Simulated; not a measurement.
# Ti4O5: In on a Ti site, part 2 of 3

What does In on a Ti site do to the electrons of Ti4O5? The defect is relaxed in a supercell and its densities are compared with the perfect crystal's.

DFT PBE, scalar-relativistic, plane waves, PAW. The steps go on from the part before.

**4. The neutral defect**

input.yaml reads:

```yaml
crystal:
  lattice:
    - [3.306168, -3.306168, -6.225856]
    - [-3.306168, 3.306168, -6.225856]
    - [6.612336, 6.612336, -4.150571]
  atoms:
    - { symbol: In, position: [0.6639834376, 0.0672775511, 0.4090933191], spin: 0.2 }
    - { symbol: Ti, position: [0.6717409497, 0.0610453788, 0.9075081118] }
    - { symbol: Ti, position: [1.016722007, 0.3965593475, 0.394421968] }
    - { symbol: Ti, position: [1.0018423639, 0.3909336873, 0.9098152026] }
    - { symbol: Ti, position: [0.3328999238, 0.7261125218, 0.4117558394] }
    - { symbol: Ti, position: [0.3412390943, 0.723854138, 0.9105725545] }
    - { symbol: Ti, position: [1.0050228912, 0.7864734697, 0.3112152448] }
    - { symbol: Ti, position: [0.9906503341, 0.8174660567, 0.7980090156] }
    - { symbol: Ti, position: [0.3096346567, 0.1500326484, 0.2996504409] }
    - { symbol: Ti, position: [0.3231366554, 0.1451721964, 0.8056486656] }
    - { symbol: Ti, position: [0.6614232103, 0.4959478924, 0.2956158139] }
    - { symbol: Ti, position: [0.6522144279, 0.4730868318, 0.7995698162] }
    - { symbol: Ti, position: [0.3268694783, 0.5263926884, 0.1990756205] }
    - { symbol: Ti, position: [0.3513072845, 0.5156131474, 0.6969151454] }
    - { symbol: Ti, position: [0.6796545187, 0.8479053105, 0.1914446932] }
    - { symbol: Ti, position: [0.6832098194, 0.8402844334, 0.7045592018] }
    - { symbol: Ti, position: [0.0196800651, 0.1989178138, 0.1948546035] }
    - { symbol: Ti, position: [0.0140836067, 0.1784195789, 0.6963231339] }
    - { symbol: Ti, position: [0.6656185825, 0.2765052928, 0.0799937221] }
    - { symbol: Ti, position: [0.651570281, 0.2890591043, 0.607432071] }
    - { symbol: Ti, position: [-0.0122148629, 0.6086361809, 0.0968531216] }
    - { symbol: Ti, position: [0.0011726992, 0.6021527451, 0.5904602961] }
    - { symbol: Ti, position: [0.3293852673, 0.9414001004, 0.0872867822] }
    - { symbol: Ti, position: [0.3088572529, 0.9356910998, 0.5978625676] }
    - { symbol: O, position: [0.1606920219, 0.7677304551, 0.1038858966] }
    - { symbol: O, position: [0.1625016738, 0.7532477537, 0.6082005424] }
    - { symbol: O, position: [0.4995932647, 0.0925271009, 0.1082184726] }
    - { symbol: O, position: [0.4967103967, 0.0858143063, 0.6155249358], spin: 0.2 }
    - { symbol: O, position: [0.8275071556, 0.4254671157, 0.107156747] }
    - { symbol: O, position: [0.8429434935, 0.424360691, 0.6017230298] }
    - { symbol: O, position: [0.8305141394, 0.0359737031, 0.2013181102], spin: 0.2 }
    - { symbol: O, position: [0.8189344296, 0.0420325665, 0.696207764] }
    - { symbol: O, position: [0.1697511061, 0.376339178, 0.1805064442] }
    - { symbol: O, position: [0.1609557811, 0.3678565811, 0.7013021897] }
    - { symbol: O, position: [0.4841277922, 0.7089925723, 0.1988658801] }
    - { symbol: O, position: [0.4888437274, 0.7091901258, 0.6982024253] }
    - { symbol: O, position: [0.5065454131, 0.3024834831, 0.2877843207], spin: 0.2 }
    - { symbol: O, position: [0.4925438585, 0.2923851302, 0.8189075627] }
    - { symbol: O, position: [0.8373104893, 0.632429192, 0.3079753164] }
    - { symbol: O, position: [0.8446833873, 0.6185015517, 0.802209786] }
    - { symbol: O, position: [0.1707764084, 0.9606693848, 0.2995116882] }
    - { symbol: O, position: [0.1762558921, 0.9580291708, 0.8068381683] }
    - { symbol: O, position: [0.1840939338, 0.5548300868, 0.4020190723] }
    - { symbol: O, position: [0.163403413, 0.5773803432, 0.8931481629] }
    - { symbol: O, position: [0.4882124224, 0.9134277331, 0.3903196498], spin: 0.2 }
    - { symbol: O, position: [0.5059004965, 0.9034303967, 0.8922391315] }
    - { symbol: O, position: [0.8275011955, 0.2549914263, 0.3920527422], spin: 0.2 }
    - { symbol: O, position: [0.8396892885, 0.2359388538, 0.8876944673] }
    - { symbol: O, position: [0.5033369729, 0.5015660609, 0.0007316687] }
    - { symbol: O, position: [0.5024163939, 0.5010835038, 0.49713394] }
    - { symbol: O, position: [0.8348721766, 0.8331247394, -0.0038483372] }
    - { symbol: O, position: [0.8355691621, 0.828088683, 0.5024051278], spin: 0.2 }
    - { symbol: O, position: [0.1624753296, 0.1650205884, 0.0004698243] }
    - { symbol: O, position: [0.1648417909, 0.1666393215, 0.4980109708] }
magnetization:
  spin_polarized: true
basis:
  ecutwfc: 420
  fft_grid_basis: typed
kpoints:
  mp_grid: { grid: [2, 2, 1] }
hamiltonian:
  xc: pbe
  pseudopotentials: { kind: paw }
scf:
  occupations: { method: gaussian, width: 0.05 }
output:
  forces: true
  stress: false
  eigenvalues: true
  bader: true
  write_density: true
  volumetric_format: npy
  populations: true
```

The run is started by

```bash
dft run input.yaml --threads 8 --pin off --max-ram 16384MiB --backend cpu --events-out ev --progress --plain --runs-dir out
```

Output:

```text
Warning: RAYON_NUM_THREADS=8 ignored (pool sized by the plan → 8); use --threads N
Engine: dft, aarch64-unknown-linux-gnu
Pseudopotentials: kind: paw
Pseudopotential: In, paw, valence charge 13, recommended cutoff 420 eV (normal), In.paw
Pseudopotential: Ti, paw, valence charge 12, recommended cutoff 420 eV (normal), Ti.paw
Pseudopotential: O, paw, valence charge 6, recommended cutoff 420 eV (normal), O.paw
Functional definition: PBE
  parameter kappa = 0.804
  parameter beta = 0.06672455060314922
  exchange = pbe_x(kappa = kappa, mu = beta*pi^2/3)
  correlation = pbe_c(beta = beta)
Crystal: 54 atoms, lattice volume = 544.426 Å³
Basis set: ecut = 420 eV, 10611 PW (Γ), exchange–correlation on 108×108×144 points (8 copies of the dense FFT grid, shifted against one another)
Bands: 290, of which v1, the nominal top of the filled ones, is band 235 counted from 1 (234 counted from 0)
Symmetry: 1 space group operations
Space group: P1 (ITA 1), of the structure as read, at distance tolerance 8.2e-5 Å
Magnetic group: BNS 1.1 (UNI 1), of the structure as read, at distance tolerance 8.2e-5 Å
k-points: 4
Non-local potential: In, projectors of the file, l = 0: 2, l = 1: 2, l = 2: 2, l = 3: 2
Non-local potential: Ti, projectors of the file, l = 0: 3, l = 1: 2, l = 2: 3, l = 3: 1
Non-local potential: O, projectors of the file, l = 0: 2, l = 1: 2, l = 2: 1
PAW form: soft (Blöchl's): semilocal exchange-correlation on the pseudo side does not see the compensation charge
PAW one-centre angular grid: In, 590 points (default); XC on 64 Gauss nodes
PAW one-centre angular grid: Ti, 590 points (default); XC on 64 Gauss nodes
PAW one-centre angular grid: O, 110 points (default); XC on 64 Gauss nodes
Initial density: superposition of atomic densities (chi_scale 0.1, normalization cell, long waves kept (reshape's long-wave potential 0.09 eV rms))
Starting moments: Σ|m| = 1.4 μB on 7 of 54 sites
Initial wavefunctions: pseudopotential atomic-orbital guess
Functional: x = pbe(κ = 0.804, μ = 0.2195149727645171), c = pbe(β = 0.06672455060314922)
SCF iter   1: F=—  HF=-80188.338462 eV  |F-HF|=—  |Δ(HF+E_count)|=         —  Δρ=5.47e-2 (↑5.47e-2 ↓5.07e-2)  dr2=9.66e1  dr2_m=1.48e-1  M=0.028 μB ∫|m|=0.297 μB  β_m=0.30  ethr=3.10e-3  ⟨swp⟩=5.0  Hψ=8750  notcnv=0
Mixer restart at iter 1: flushing history
preconditioner: auto → Kerker (q_TF=auto, 2.661 Å⁻¹)  [metal: Δε(μ)=0.033 eV  Ē_g=9.262 eV  σ=0.050 eV  W_gap=0.35  n_scr=180 (ndim 8)  ℏωp=26.9 eV  f_vac=0.000  D(μ)=14.77/eV (n_scr^D=102)]
spin=Collinear: Kerker preconditioning applied to the charge; magnetization (m = ρ↑ − ρ↓) channel mixes plain (no charge-response kernel on spin).
SCF iter   2: F=—  HF=-80175.880408 eV  |F-HF|=—  |Δ(HF+E_count)|=    1.25e1  Δρ=2.64e-2 (↑2.64e-2 ↓2.46e-2)  dr2=2.56e1  dr2_m=8.81e-2  M=0.009 μB ∫|m|=0.199 μB  β_m=0.36  ethr=3.10e-3  ⟨swp⟩=3.0  Hψ=4898  notcnv=0  defer=372
[... 1 line left out ...]
spin=Collinear: Resta preconditioning applied to the charge; magnetization (m = ρ↑ − ρ↓) channel mixes plain (no charge-response kernel on spin).
[... 45 lines left out ...]
iteration 46: the SCF's residuals had fallen too slowly under its mixing. It goes on by minimising its free energy, and can end on another state than longer mixing would; under `scf.algorithm: density_mixing` no SCF does so, but by `scf.convergence.dm_fallback`
[... 4 lines left out ...]
SCF iter  51: F=—  HF=-80179.650230 eV  |F-HF|=—  |Δ(HF+E_count)|=   1.49e-8  Δρ=9.82e-7 (↑9.82e-7 ↓5.62e-7)  dr2=3.97e-8  dr2_m=5.93e-10  M=-0.104 μB ∫|m|=0.195 μB  ethr=1.26e-12  ⟨swp⟩=1.5  Hψ=6832  notcnv=0
SCF iter  52: F=-80179.650230 eV  HF=-80179.650230 eV  |F-HF|=6.29e-9  |Δ(HF+E_count)|=   1.86e-9  Δρ=2.89e-7 (↑2.57e-7 ↓2.89e-7)  dr2=6.47e-9  dr2_m=2.14e-11  M=-0.103 μB ∫|m|=0.195 μB  ethr=1.26e-12  ⟨swp⟩=1.0  Hψ=6510  notcnv=0
SCF iter  53: F=-80179.650230 eV  HF=-80179.650230 eV  |F-HF|=6.29e-9  |Δ(HF+E_count)|=  1.46e-11  Δρ=2.89e-7 (↑2.57e-7 ↓2.89e-7)  dr2=6.47e-9  dr2_m=2.14e-11  M=-0.103 μB ∫|m|=0.195 μB  ethr=1.26e-12  ⟨swp⟩=1.0  Hψ=6510  notcnv=0
SCF 1 converged in 53 iterations: F = -80179.650230 eV  dr2 = 6.47e-9
at 16 of the mixer's solves, the last at iteration 45, it left a direction of its history that read negative out of its fit and stepped the other way along it
WARN: the net moment that the starting moments add up to was not kept: the SCF closed with a net magnetisation of 1.0e-1 μB in size, at most 0.1 of the 1.4 μB that the starting moments add up to as vectors. Its absolute magnetisation is 2.0e-1 μB, where they sum to 1.4 μB in size (7 sites): that figure counts also what cancels out within the cell. The system's net moment may be that small; this SCF shows only that its start led to no larger one. To try another start: change the starting moments (crystal.atoms[].spin, magnetization.per_species, magnetization.initial_magnetization, or on a non-collinear deck that types none of these the spinor_matrix: blocks that start its atoms; where the total moment is fixed, keep their sum and leave initial_magnetization as it is; typed ones take the place of any that the run laid by itself, positive ones on a crystal's lanthanoids without a Hubbard term where scf.initial_density.shell_occupations: [] is typed); see also scf.mixing.spin_hold.
SCF converged after 53 iterations
Stability not told: the SCF's own minimisation came to no verdict on its close, and a probe of this close did not settle it; the lowest value that the minimisation read is 1.6e-1 (residual 2.4e-1): no lower mode is shown, and none is ruled out
Magnetization: -0.1034 μB (234.4483 up, 234.5517 down)
Absolute magnetization: 0.1968 μB (∫|ρ↑−ρ↓|, with the PAW one-centre terms)
Spin contamination: 0.0025 ħ² per cell (⟨S²⟩ above its minimum at these occupations)
Per-site moments (μB) at R_I (Å): [(-2.360619590086559e-5, 0.8703011447876382), (0.0002542784507537738, 0.8282392681963444), (-2.8013525045401284e-6, 0.8320813862069246), (0.004570647635380657, 0.8235612654277851), (-0.0015236351103809314, 0.829176455515329), (-0.00027111165385937353, 0.8188837863686309), (0.0033280934069589234, 0.8323829693217848), (0.0045727418991911815, 0.8330244734395564), (0.0010577960854440817, 0.8261184454176973), (-0.024079740120910575, 0.8287040667910982), (-0.0013198823664796653, 0.8282486275843105), (-0.008449576311417203, 0.8452992685213503), (-0.0017158942581823838, 0.8238934289006249), (0.002511581683892497, 0.8342737087405546), (0.0007189326610543777, 0.8220022760243112), (-0.04559530587387439, 0.8297178180712382), (0.0021852895940639686, 0.8200611484171049), (-0.005878133648155923, 0.8268932606250367), (0.0017334926023502338, 0.8076129484887313), (0.0005401203400986273, 0.816715832890637), (-0.0010623885492095407, 0.8251350329795015), (0.0034408271219470285, 0.8280437799481685), (-0.00022177270099615814, 0.8243122187237408), (0.0001541293618390046, 0.8210324170535055), (0.00024313925571711547, 0.853284940315016), (-0.0001508995364496099, 0.8305929733079559), (-3.025888425066533e-5, 0.8581818013576441), (-0.00013109977449998482, 0.8606477647898679), (6.677898455079159e-5, 0.8516591499637755), (-0.00011149328320243066, 0.8364930342087878), (2.536137696181095e-5, 0.8877030230802501), (-0.0008494713080901003, 0.859145550418319), (0.00013441606081156124, 0.8200611484171049), (-0.0009297442836283464, 0.8447152520872763), (-0.00012983432061826604, 0.8435113273874845), (-0.0007547038966054755, 0.8558196916363019), (-3.790702150147081e-5, 0.8511471622884572), (-0.0010142030479483451, 0.838490320807507), (-6.701976615724227e-5, 0.8282486275843105), (-0.00101734864403244, 0.8297178180712382), (9.437839600144537e-6, 0.8487729817351555), (-0.0006804443501482345, 0.8530687700108943), (5.5313499418899814e-5, 0.8406694924785376), (-4.367905468110216e-5, 0.8674386924696994), (3.2268776323897666e-7, 0.8495134241479985), (0.0002061283425838654, 0.8560815600198876), (5.0569331668712924e-5, 0.8585590497819381), (-0.0002081317504052307, 0.8495792942037169), (-8.732229822157229e-5, 0.8076129484887313), (-1.4830816899545435e-5, 0.816715832890637), (-3.507207106748174e-5, 0.8220022760243112), (0.00046716636394013577, 0.8280437799481685), (8.477783642082731e-5, 0.8235612654277851), (6.554541854202654e-5, 0.8210324170535055)]
Free energy (F): -80179.650230 eV
Harris-Foulkes:  -80179.650230 eV  (|F-HF|=6.29e-9)
Internal energy: -80179.636232 eV  (E = F + TS)
E sigma→0 (E₀):  -80179.643231 eV
Entropy (-TS):   -0.013998 eV (-0.259 meV/atom)
Fermi energy:    15.260629 eV
--- Per-component energies (eV) ---
  E_band       = -2878.329634
  E_kinetic    = 11873.850042
  E_local      = -27602.637592  (includes V_loc(G=0)·N_el)
  E_nonlocal   = 1993.576916
  E_hartree    = 10980.613237
  E_xc         = -4708.491579
  E_vxc        = -5783.152160  (∫ρ·V_xc dr)
  E_paw        = -33006.761907  (= ΣΔE_a)
  E_vpaw       = -5321.269570  (= ΣTr[D̂ρ^β])
  E_aug_tail   = 0.076273  (compensation charges beyond the density's cutoff)
  E_ewald      = -39709.861622
  E_smearing   = -0.013998  (= −TS)
  E_closure    = 0.000000  (closes the sum)
  Σ components = -80179.650230   (vs F -80179.650230, Δ=0.00e0)
--- Forces (eV/Å), atoms counted from 1 ---
  atom   1  In    -0.00644940     0.00488168     0.00972457
  atom   2  Ti     0.01931213    -0.00264526     0.00286633
  atom   3  Ti    -0.00533901    -0.01649604     0.03236839
  atom   4  Ti     0.02042388    -0.01221003    -0.00035825
  atom   5  Ti     0.02204831     0.01886663     0.00053494
  atom   6  Ti    -0.00837465    -0.00817114    -0.00853626
  atom   7  Ti    -0.02068732    -0.00272145    -0.00020780
  atom   8  Ti    -0.00604071     0.00558008    -0.00830444
  atom   9  Ti    -0.00867651     0.01982286     0.00027582
  atom  10  Ti     0.00698001     0.00000200     0.01425969
  atom  11  Ti     0.00060110    -0.00196747    -0.00315690
  atom  12  Ti     0.00780662     0.00771311     0.01337184
  atom  13  Ti     0.01446964    -0.01571535    -0.01768252
  atom  14  Ti    -0.02052100    -0.01183755     0.00349339
  atom  15  Ti     0.00413062    -0.01978243     0.00912993
  atom  16  Ti    -0.00826407    -0.00606003    -0.01222834
  atom  17  Ti    -0.00560216    -0.01021256     0.00253552
  atom  18  Ti    -0.00117927    -0.00288798     0.00496309
  atom  19  Ti     0.00066358    -0.00370056    -0.00608867
  atom  20  Ti    -0.00909983     0.02071584    -0.01091695
  atom  21  Ti     0.01175780     0.00440664     0.00545577
  atom  22  Ti     0.01527140     0.04389076    -0.02489706
  atom  23  Ti    -0.01080957    -0.00229536     0.00363801
  atom  24  Ti    -0.00929752     0.00643992     0.00283095
  atom  25  O      0.01100008    -0.01452443    -0.00110170
  atom  26  O     -0.01199288     0.00868979    -0.00304674
  atom  27  O     -0.00834263     0.01335393    -0.00062535
  atom  28  O      0.00633838     0.01806568     0.00526907
  atom  29  O     -0.00919496    -0.00362848     0.00867885
  atom  30  O     -0.00942818    -0.00959173    -0.02414076
  atom  31  O      0.00102268    -0.00154654     0.00225164
  atom  32  O     -0.01196283    -0.00655375     0.00186465
  atom  33  O     -0.01390695    -0.02417224    -0.00174074
  atom  34  O      0.00253521    -0.00955492    -0.00067600
  atom  35  O      0.00844757     0.00955568     0.00305546
  atom  36  O     -0.00743732    -0.01770048    -0.00128877
  atom  37  O      0.01300798    -0.00318430    -0.00123292
  atom  38  O     -0.01142277    -0.03354714    -0.00164303
  atom  39  O      0.00468964     0.02382983     0.00239230
  atom  40  O     -0.00263201     0.01666518     0.00040000
  atom  41  O      0.00308414    -0.00882862    -0.00756115
  atom  42  O      0.00543881     0.00234079    -0.00002440
  atom  43  O     -0.00647800    -0.00193059     0.01995511
  atom  44  O     -0.00234471    -0.00803439    -0.00613808
  atom  45  O     -0.00495750    -0.00076040     0.01068978
  atom  46  O      0.00387529    -0.00060380     0.00057948
  atom  47  O      0.00966061    -0.00703009    -0.01102412
  atom  48  O     -0.00189522     0.00616349    -0.00794136
  atom  49  O      0.00294909     0.00351843     0.00057618
  atom  50  O      0.00624171     0.01104624    -0.00391415
  atom  51  O      0.00932048     0.00249369     0.00046048
  atom  52  O     -0.00252959    -0.00247924     0.00232985
  atom  53  O      0.00893414     0.02063849    -0.00067383
  atom  54  O      0.00486530     0.00169929     0.00120568
  max |Σ_I F_I| component: 9.65e-6 eV/Å
--- Band table (eV; the first three rows and the last of 8) ---
[... 4 lines left out ...]
--- Löwdin populations: 54 sites ---
  site symbol       q [e]    m [muB]
     0     In     12.0401    -0.0001
     1     Ti     11.0971     0.0004
     2     Ti     11.1543    -0.0000
     3     Ti     11.0568     0.0068
     4     Ti     11.0867    -0.0023
     5     Ti     11.0617    -0.0005
     6     Ti     11.0858     0.0049
     7     Ti     11.1157     0.0067
     8     Ti     11.0707     0.0016
     9     Ti     11.0816    -0.0364
    10     Ti     11.0512    -0.0020
    11     Ti     11.1561    -0.0129
    12     Ti     11.1071    -0.0026
    13     Ti     11.1271     0.0038
    14     Ti     11.0770     0.0011
    15     Ti     11.0326    -0.0680
    16     Ti     11.0625     0.0034
    17     Ti     11.0898    -0.0088
    18     Ti     11.0130     0.0027
    19     Ti     11.0833     0.0008
    20     Ti     11.1293    -0.0017
    21     Ti     11.0756     0.0050
    22     Ti     11.0746    -0.0003
    23     Ti     11.0683     0.0002
    24      O      6.6731     0.0003
    25      O      6.6534    -0.0002
    26      O      6.7000    -0.0001
    27      O      6.7584    -0.0001
    28      O      6.6791     0.0001
    29      O      6.6918    -0.0001
    30      O      6.7733     0.0000
    31      O      6.6799    -0.0008
    32      O      6.6047     0.0002
    33      O      6.6907    -0.0009
    34      O      6.6826    -0.0001
    35      O      6.6804    -0.0005
    36      O      6.7291    -0.0000
    37      O      6.6284    -0.0010
    38      O      6.6292    -0.0001
    39      O      6.6755    -0.0008
    40      O      6.6808    -0.0000
    41      O      6.6633    -0.0006
    42      O      6.6306     0.0000
    43      O      6.7236    -0.0001
    44      O      6.7315    -0.0000
    45      O      6.6804     0.0004
    46      O      6.7425     0.0001
    47      O      6.6731    -0.0002
    48      O      6.6385    -0.0001
    49      O      6.6341    -0.0000
    50      O      6.6275    -0.0001
    51      O      6.6831     0.0006
    52      O      6.6255     0.0001
    53      O      6.6286     0.0001
  spilling = 0.003644 (of n_electrons = 469.000000)
--- Bader charges: 54 sites ---
  site symbol  charge [e]  shift [e]    m [muB]
     0     In      1.8411     0.0027    -0.0001
     1     Ti      1.6991     0.0008     0.0004
     2     Ti      1.6019     0.0005     0.0000
     3     Ti      1.7440     0.0009     0.0059
     4     Ti      1.7112     0.0009    -0.0020
     5     Ti      1.7314     0.0008    -0.0005
     6     Ti      1.6793     0.0007     0.0045
     7     Ti      1.6458     0.0005     0.0056
     8     Ti      1.6738     0.0008     0.0014
     9     Ti      1.7217     0.0010    -0.0318
    10     Ti      1.6992     0.0009    -0.0018
    11     Ti      1.5906     0.0003    -0.0117
    12     Ti      1.6914     0.0009    -0.0022
    13     Ti      1.6180     0.0006     0.0031
    14     Ti      1.6469     0.0007     0.0009
    15     Ti      1.7268     0.0009    -0.0603
    16     Ti      1.7010     0.0009     0.0030
    17     Ti      1.6717     0.0007    -0.0078
    18     Ti      1.7583     0.0011     0.0024
    19     Ti      1.6294     0.0007     0.0008
    20     Ti      1.6468     0.0005    -0.0014
    21     Ti      1.7215     0.0010     0.0043
    22     Ti      1.7157     0.0008    -0.0004
    23     Ti      1.6733     0.0008     0.0002
    24      O     -1.3768     0.0004     0.0002
    25      O     -1.3782     0.0008     0.0000
    26      O     -1.3623     0.0002     0.0001
    27      O     -1.3420     0.0004    -0.0011
    28      O     -1.3706     0.0004     0.0003
    29      O     -1.3568     0.0003    -0.0003
    30      O     -1.3407     0.0001     0.0002
    31      O     -1.3712     0.0003    -0.0017
    32      O     -1.3892     0.0012     0.0001
    33      O     -1.3628     0.0003    -0.0023
    34      O     -1.3677     0.0004    -0.0002
    35      O     -1.3673     0.0003    -0.0026
    36      O     -1.3385     0.0004    -0.0001
    37      O     -1.3785     0.0008    -0.0017
    38      O     -1.3773     0.0009    -0.0002
    39      O     -1.3672     0.0005    -0.0040
    40      O     -1.3689     0.0004     0.0002
    41      O     -1.3589     0.0005    -0.0017
    42      O     -1.3831     0.0008     0.0004
    43      O     -1.3617     0.0000     0.0002
    44      O     -1.3445     0.0005     0.0000
    45      O     -1.3695     0.0004    -0.0013
    46      O     -1.3446     0.0005     0.0001
    47      O     -1.3750     0.0005    -0.0002
    48      O     -1.2977     0.0014     0.0000
    49      O     -1.2946     0.0015     0.0000
    50      O     -1.3024     0.0016     0.0002
    51      O     -1.2879     0.0015    -0.0004
    52      O     -1.3066     0.0016    -0.0002
    53      O     -1.2974     0.0016     0.0000
  estimated error of the sums over rays = 6.1e-4 e
```

Run time: 8.1 min. Hardware: 8 threads of Arm Neoverse V2, shared host; peak memory 7.2 GiB.

Density of the defect cell less that of the perfect one in a lattice plane of the grid's cell (edges 7.79 and 7.79 Å, at 0.402 of the third edge), which holds In and Ti and O.

Ten even steps from '0' (-1.52 e/Å³) to '9' (1.65 e/Å³):
```
444444444578534444444444
444444444577313444444444
444444444455213444444444
544444455444434444444444
654444554444444444444445
554444444444444444444445
543234444444444444555444
442026654444444444555544
443149954444444444444444
554469855444444444444444
576555554444444444444422
478544444444444444444421
378544444444444445565542
355544444444444445699644
444444444444444444566544
444454444444445555420034
444444444444456766542234
444444444444456795544444
444444444444455594344444
444444444555545300344444
```
Columns run along the first of these edges and rows up along the second, over one cell in 24 and 20 even steps from the bottom left corner. Atoms in the plane (fractional): In at (0.66, 0.07), Ti at (0.02, 0.40), Ti at (0.33, 0.73), O at (0.18, 0.55), O at (0.49, 0.91), O at (0.83, 0.25).

[end of part 2 of 3]
